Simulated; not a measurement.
# C3H11N3OW: single points with varied inputs, part 2 of 2

Gaussian basis; the settings change from run to run. Earlier steps stand in the parts before.

### 8 wPBEh/def2-TZVPP

Set apart from the defaults: coordinates scaled by 0.96.

The input, in.yaml:

```yaml
crystal:
  periodic: [false, false, false]
  atoms:
    - {symbol: C, position_ang: [1.632560, -1.795383, -1.776049]}
    - {symbol: N, position_ang: [1.199433, -0.845804, -0.899358]}
    - {symbol: W, position_ang: [0.527753, 0.646298, -0.482865]}
    - {symbol: N, position_ang: [1.834373, 1.561477, 0.519116]}
    - {symbol: O, position_ang: [0.071287, 1.581810, -1.766572]}
    - {symbol: N, position_ang: [-0.988441, 0.259574, 0.544756]}
    - {symbol: C, position_ang: [-1.934084, 1.253058, 0.764969]}
    - {symbol: C, position_ang: [-1.310406, -0.937086, 1.163153]}
    - {symbol: H, position_ang: [1.119130, -2.699691, -1.616753]}
    - {symbol: H, position_ang: [1.490639, -1.509630, -2.778208]}
    - {symbol: H, position_ang: [2.656307, -1.987703, -1.630104]}
    - {symbol: H, position_ang: [2.622689, 1.155852, 0.903578]}
    - {symbol: H, position_ang: [1.864241, 2.526258, 0.592028]}
    - {symbol: H, position_ang: [-1.999224, 1.497151, 1.788520]}
    - {symbol: H, position_ang: [-2.887584, 0.938233, 0.444221]}
    - {symbol: H, position_ang: [-1.694893, 2.126234, 0.236270]}
    - {symbol: H, position_ang: [-0.596988, -1.667326, 0.938710]}
    - {symbol: H, position_ang: [-2.255470, -1.279838, 0.843772]}
    - {symbol: H, position_ang: [-1.351322, -0.823464, 2.210817]}
basis:
  gaussian: {orbitals: def2-TZVPP}
hamiltonian: {xc: {name: wPBEh}}
```

Command:

```sh
$ dft run in.yaml --threads 4 --pin off --events-out ev --progress --plain --max-ram 66560MiB --backend cuda --devices 0, --max-vram 37GiB
```

The log of the run, shortened:

```text
Functional definition: wPBEh
  name "wPBEh"
  cite "Heyd, Scuseria & Ernzerhof, J. Chem. Phys. 118, 8207 (2003) doi:10.1063/1.1564060"
  cite "Krukau, Vydrov, Izmaylov & Scuseria, J. Chem. Phys. 125, 224106 (2006) doi:10.1063/1.2404663"
  cite "Heyd & Scuseria, J. Chem. Phys. 120, 7274 (2004) doi:10.1063/1.1668634"
  cite "Ernzerhof & Perdew, J. Chem. Phys. 109, 3313 (1998) doi:10.1063/1.476928"
  cite "Perdew, Burke & Ernzerhof, Phys. Rev. Lett. 77, 3865 (1996) doi:10.1103/PhysRevLett.77.3865"
  parent pbe
[...]
2205 factors; their error is unknown
159 factors; integrals over basis functions are off by at most 2.6e-7 eV
[...]
mean field -11629.20867084 eV, -427.3655360928 hartree, gradient 4.9e-5 eV, S^2 0.000000; 0 other end points of the search recorded, 0 dependent functions left out
reference -11629.20872953 eV, -427.3655382495 hartree; 36, 36 occupied and 391, 391 virtual orbitals, 2205 factors
Total energy: -11629.20872953 eV, -427.3655382495 hartree
```

Wall time 8 s (1 × H100 (card shared with other runs) with 4 threads of AMD EPYC 7R13, shared host); peak host memory 1.1 GiB.

### 9 B3LYP5/ANO-RCC-VTZP

Options: atoms shaken by 0.03 Å.

The input, in.yaml:

```yaml
crystal:
  periodic: [false, false, false]
  atoms:
    - {symbol: C, position_ang: [1.705239, -1.892069, -1.833426]}
    - {symbol: N, position_ang: [1.283411, -0.882746, -0.905941]}
    - {symbol: W, position_ang: [0.584552, 0.753226, -0.483904]}
    - {symbol: N, position_ang: [1.909712, 1.614643, 0.543306]}
    - {symbol: O, position_ang: [0.056892, 1.694435, -1.869447]}
    - {symbol: N, position_ang: [-1.079261, 0.296577, 0.569637]}
    - {symbol: C, position_ang: [-1.984503, 1.323798, 0.834973]}
    - {symbol: C, position_ang: [-1.380992, -0.988752, 1.216215]}
    - {symbol: H, position_ang: [1.206502, -2.821865, -1.709139]}
    - {symbol: H, position_ang: [1.545396, -1.640039, -2.859288]}
    - {symbol: H, position_ang: [2.730905, -2.074283, -1.709479]}
    - {symbol: H, position_ang: [2.705421, 1.192012, 0.937665]}
    - {symbol: H, position_ang: [1.937379, 2.627753, 0.561849]}
    - {symbol: H, position_ang: [-2.014726, 1.507977, 1.824932]}
    - {symbol: H, position_ang: [-3.001521, 0.971110, 0.508396]}
    - {symbol: H, position_ang: [-1.765731, 2.215089, 0.236805]}
    - {symbol: H, position_ang: [-0.634034, -1.702017, 1.007185]}
    - {symbol: H, position_ang: [-2.385817, -1.306255, 0.872104]}
    - {symbol: H, position_ang: [-1.423647, -0.884095, 2.296688]}
basis:
  gaussian: {orbitals: ANO-RCC-VTZP}
hamiltonian: {xc: {name: B3LYP5}}
```

Launched as before.

The log of the run, shortened:

```text
Functional definition: B3LYP5
  name "B3LYP5"
  cite "Stephens, Devlin, Chabalowski & Frisch, J. Phys. Chem. 98, 11623 (1994) doi:10.1021/j100096a001"
  cite "Becke, Phys. Rev. A 38, 3098 (1988) doi:10.1103/PhysRevA.38.3098"
  cite "Lee, Yang & Parr, Phys. Rev. B 37, 785 (1988) doi:10.1103/PhysRevB.37.785"
  cite "Vosko, Wilk & Nusair, Can. J. Phys. 58, 1200 (1980) doi:10.1139/p80-159"
[...]
3435 factors; their error is unknown
[...]
mean field -449155.38864195 eV, -16506.1560841345 hartree, gradient 7.5e-5 eV, S^2 0.000000; 0 other end points of the search recorded, 0 dependent functions left out
reference -449155.38907083 eV, -16506.1560998956 hartree; 66, 66 occupied and 402, 402 virtual orbitals, 3435 factors
Total energy: -449155.38907083 eV, -16506.1560998956 hartree
Relativity: scalar
```

Wall time 14 s (1 × H100 (card shared with other runs) with 4 threads of AMD EPYC 7R13, shared host); peak host memory 1.5 GiB.

### 10 B3LYP/def2-mTZVP

The input, in.yaml:

```yaml
crystal:
  periodic: [false, false, false]
  atoms:
    - {symbol: C, position_ang: [1.700583, -1.870190, -1.850052]}
    - {symbol: N, position_ang: [1.249409, -0.881046, -0.936831]}
    - {symbol: W, position_ang: [0.549743, 0.673228, -0.502984]}
    - {symbol: N, position_ang: [1.910805, 1.626539, 0.540746]}
    - {symbol: O, position_ang: [0.074257, 1.647719, -1.840180]}
    - {symbol: N, position_ang: [-1.029626, 0.270389, 0.567454]}
    - {symbol: C, position_ang: [-2.014671, 1.305269, 0.796842]}
    - {symbol: C, position_ang: [-1.365006, -0.976131, 1.211618]}
    - {symbol: H, position_ang: [1.165760, -2.812178, -1.684118]}
    - {symbol: H, position_ang: [1.552749, -1.572531, -2.893967]}
    - {symbol: H, position_ang: [2.766987, -2.070524, -1.698025]}
    - {symbol: H, position_ang: [2.731967, 1.204012, 0.941228]}
    - {symbol: H, position_ang: [1.941918, 2.631519, 0.616696]}
    - {symbol: H, position_ang: [-2.082524, 1.559532, 1.863041]}
    - {symbol: H, position_ang: [-3.007901, 0.977326, 0.462730]}
    - {symbol: H, position_ang: [-1.765514, 2.214827, 0.246115]}
    - {symbol: H, position_ang: [-0.621863, -1.736798, 0.977823]}
    - {symbol: H, position_ang: [-2.349448, -1.333165, 0.878930]}
    - {symbol: H, position_ang: [-1.407627, -0.857775, 2.302934]}
basis:
  gaussian: {orbitals: def2-mTZVP}
hamiltonian: {xc: {name: B3LYP}}
output: {forces: true}
```

Command:

```sh
$ dft run in.yaml --threads 4 --pin off --events-out ev --progress --plain --max-ram 66560MiB --backend cpu
```

The log of the run, shortened:

```text
Functional definition: B3LYP
  name "B3LYP"
  cite "Stephens, Devlin, Chabalowski & Frisch, J. Phys. Chem. 98, 11623 (1994) doi:10.1021/j100096a001"
  cite "Becke, Phys. Rev. A 38, 3098 (1988) doi:10.1103/PhysRevA.38.3098"
  cite "Lee, Yang & Parr, Phys. Rev. B 37, 785 (1988) doi:10.1103/PhysRevB.37.785"
  cite "Vosko, Wilk & Nusair, Can. J. Phys. 58, 1200 (1980) doi:10.1139/p80-159"
[...]
2011 factors; integrals over basis functions are off by at most 1.2e-3 eV
[...]
mean field -11640.14283266 eV, -427.7673591279 hartree, gradient 3.8e-5 eV, S^2 0.000000; 0 other end points of the search recorded, 0 dependent functions left out
[...]
reference -11640.14321823 eV, -427.7673732975 hartree; 36, 36 occupied and 171, 171 virtual orbitals, 2011 factors
Total energy: -11640.14321823 eV, -427.7673732975 hartree
[...]
Atom 9 at     1.552749    -1.572531    -2.893967 Å, force     0.015795    -0.032339     0.001115 eV/Å
Atom 10 at     2.766987    -2.070524    -1.698025 Å, force    -0.019287    -0.010838    -0.020692 eV/Å
Atom 11 at     2.731967     1.204012     0.941228 Å, force     0.164505    -0.050337     0.079365 eV/Å
Atom 12 at     1.941918     2.631519     0.616696 Å, force     0.043526     0.180363     0.026874 eV/Å
Atom 13 at    -2.082524     1.559532     1.863041 Å, force    -0.021926     0.016403    -0.021467 eV/Å
Atom 14 at    -3.007901     0.977326     0.462730 Å, force     0.001791     0.034921     0.019463 eV/Å
Atom 15 at    -1.765514     2.214827     0.246115 Å, force    -0.054904    -0.026175     0.048817 eV/Å
Atom 16 at    -0.621863    -1.736798     0.977823 Å, force    -0.060988     0.007317     0.038706 eV/Å
Atom 17 at    -2.349448    -1.333165     0.878930 Å, force     0.016660    -0.025403     0.023868 eV/Å
Atom 18 at    -1.407627    -0.857775     2.302934 Å, force    -0.005020    -0.031398    -0.010792 eV/Å
Dipole moment:     0.104467    -0.234459     0.538435 e Å
```

Run time: 5.5 s. Hardware: 4 threads of AMD EPYC 7R13, shared host; peak memory 0.7 GiB.

Largest force 1.010 eV/Å, dipole 2.87 D.

### 11 All runs side by side

```tsv
level	charge	multiplicity	geometry	functions	energy (eV)	time
PBEsol/def2-mTZVPP	0	1	relaxed	244	-11588.543	3.5 s
revPBE/def2-TZVPD	0	1	shaken, point charge	404	-11640.013	4.7 s
wPBEh/ANO-RCC-VTZP	0	1	relaxed	468	-449139.135	17 s
wB97M-V/def2-TZVPD	0	1	relaxed, point charge	404	-11634.348	10 s
BHLYP/def2-TZVPP	1	2	relaxed	427	-11623.532	16 s
wB97M-V/def2-mTZVPP	0	1	relaxed	244	-11632.608	2.4 min
wPBEh/def2-TZVPP	0	1	scaled	427	-11629.209	8 s
B3LYP5/ANO-RCC-VTZP	0	1	shaken	468	-449155.389	14 s
B3LYP/def2-mTZVP	0	1	relaxed	207	-11640.143	5.5 s
```

### 12 What came out

The summary covers parts 1 to 2.

| quantity | value |
| --- | --- |
| runs | 9 |
| quickest | PBEsol/def2-mTZVPP, 3.5 s |
| slowest | wB97M-V/def2-mTZVPP, 2.4 min |
| spread of total energies, same state and geometry | 437550.6 eV |
| dipole, same state and geometry | 2.85 to 2.93 D |

Run time spans a factor of 41, from PBEsol/def2-mTZVPP to wB97M-V/def2-mTZVPP. The jobs differ in tasks and options as well as level. The totals spread over 437551 eV; they can't be compared across methods or bases. Some of these runs are scalar-relativistic and others not, which shifts the totals of all-electron atoms past neon by several eV an atom and more; core potentials, where a basis has them, take the core out of the total altogether. At the PBE0-D4/def2-TZVP geometry and in the same state, the sound runs without point charges leave forces up to 1.31 eV/Å (PBEsol/def2-mTZVPP). At that geometry and state the dipole changes by 3 % between the lowest and highest value.
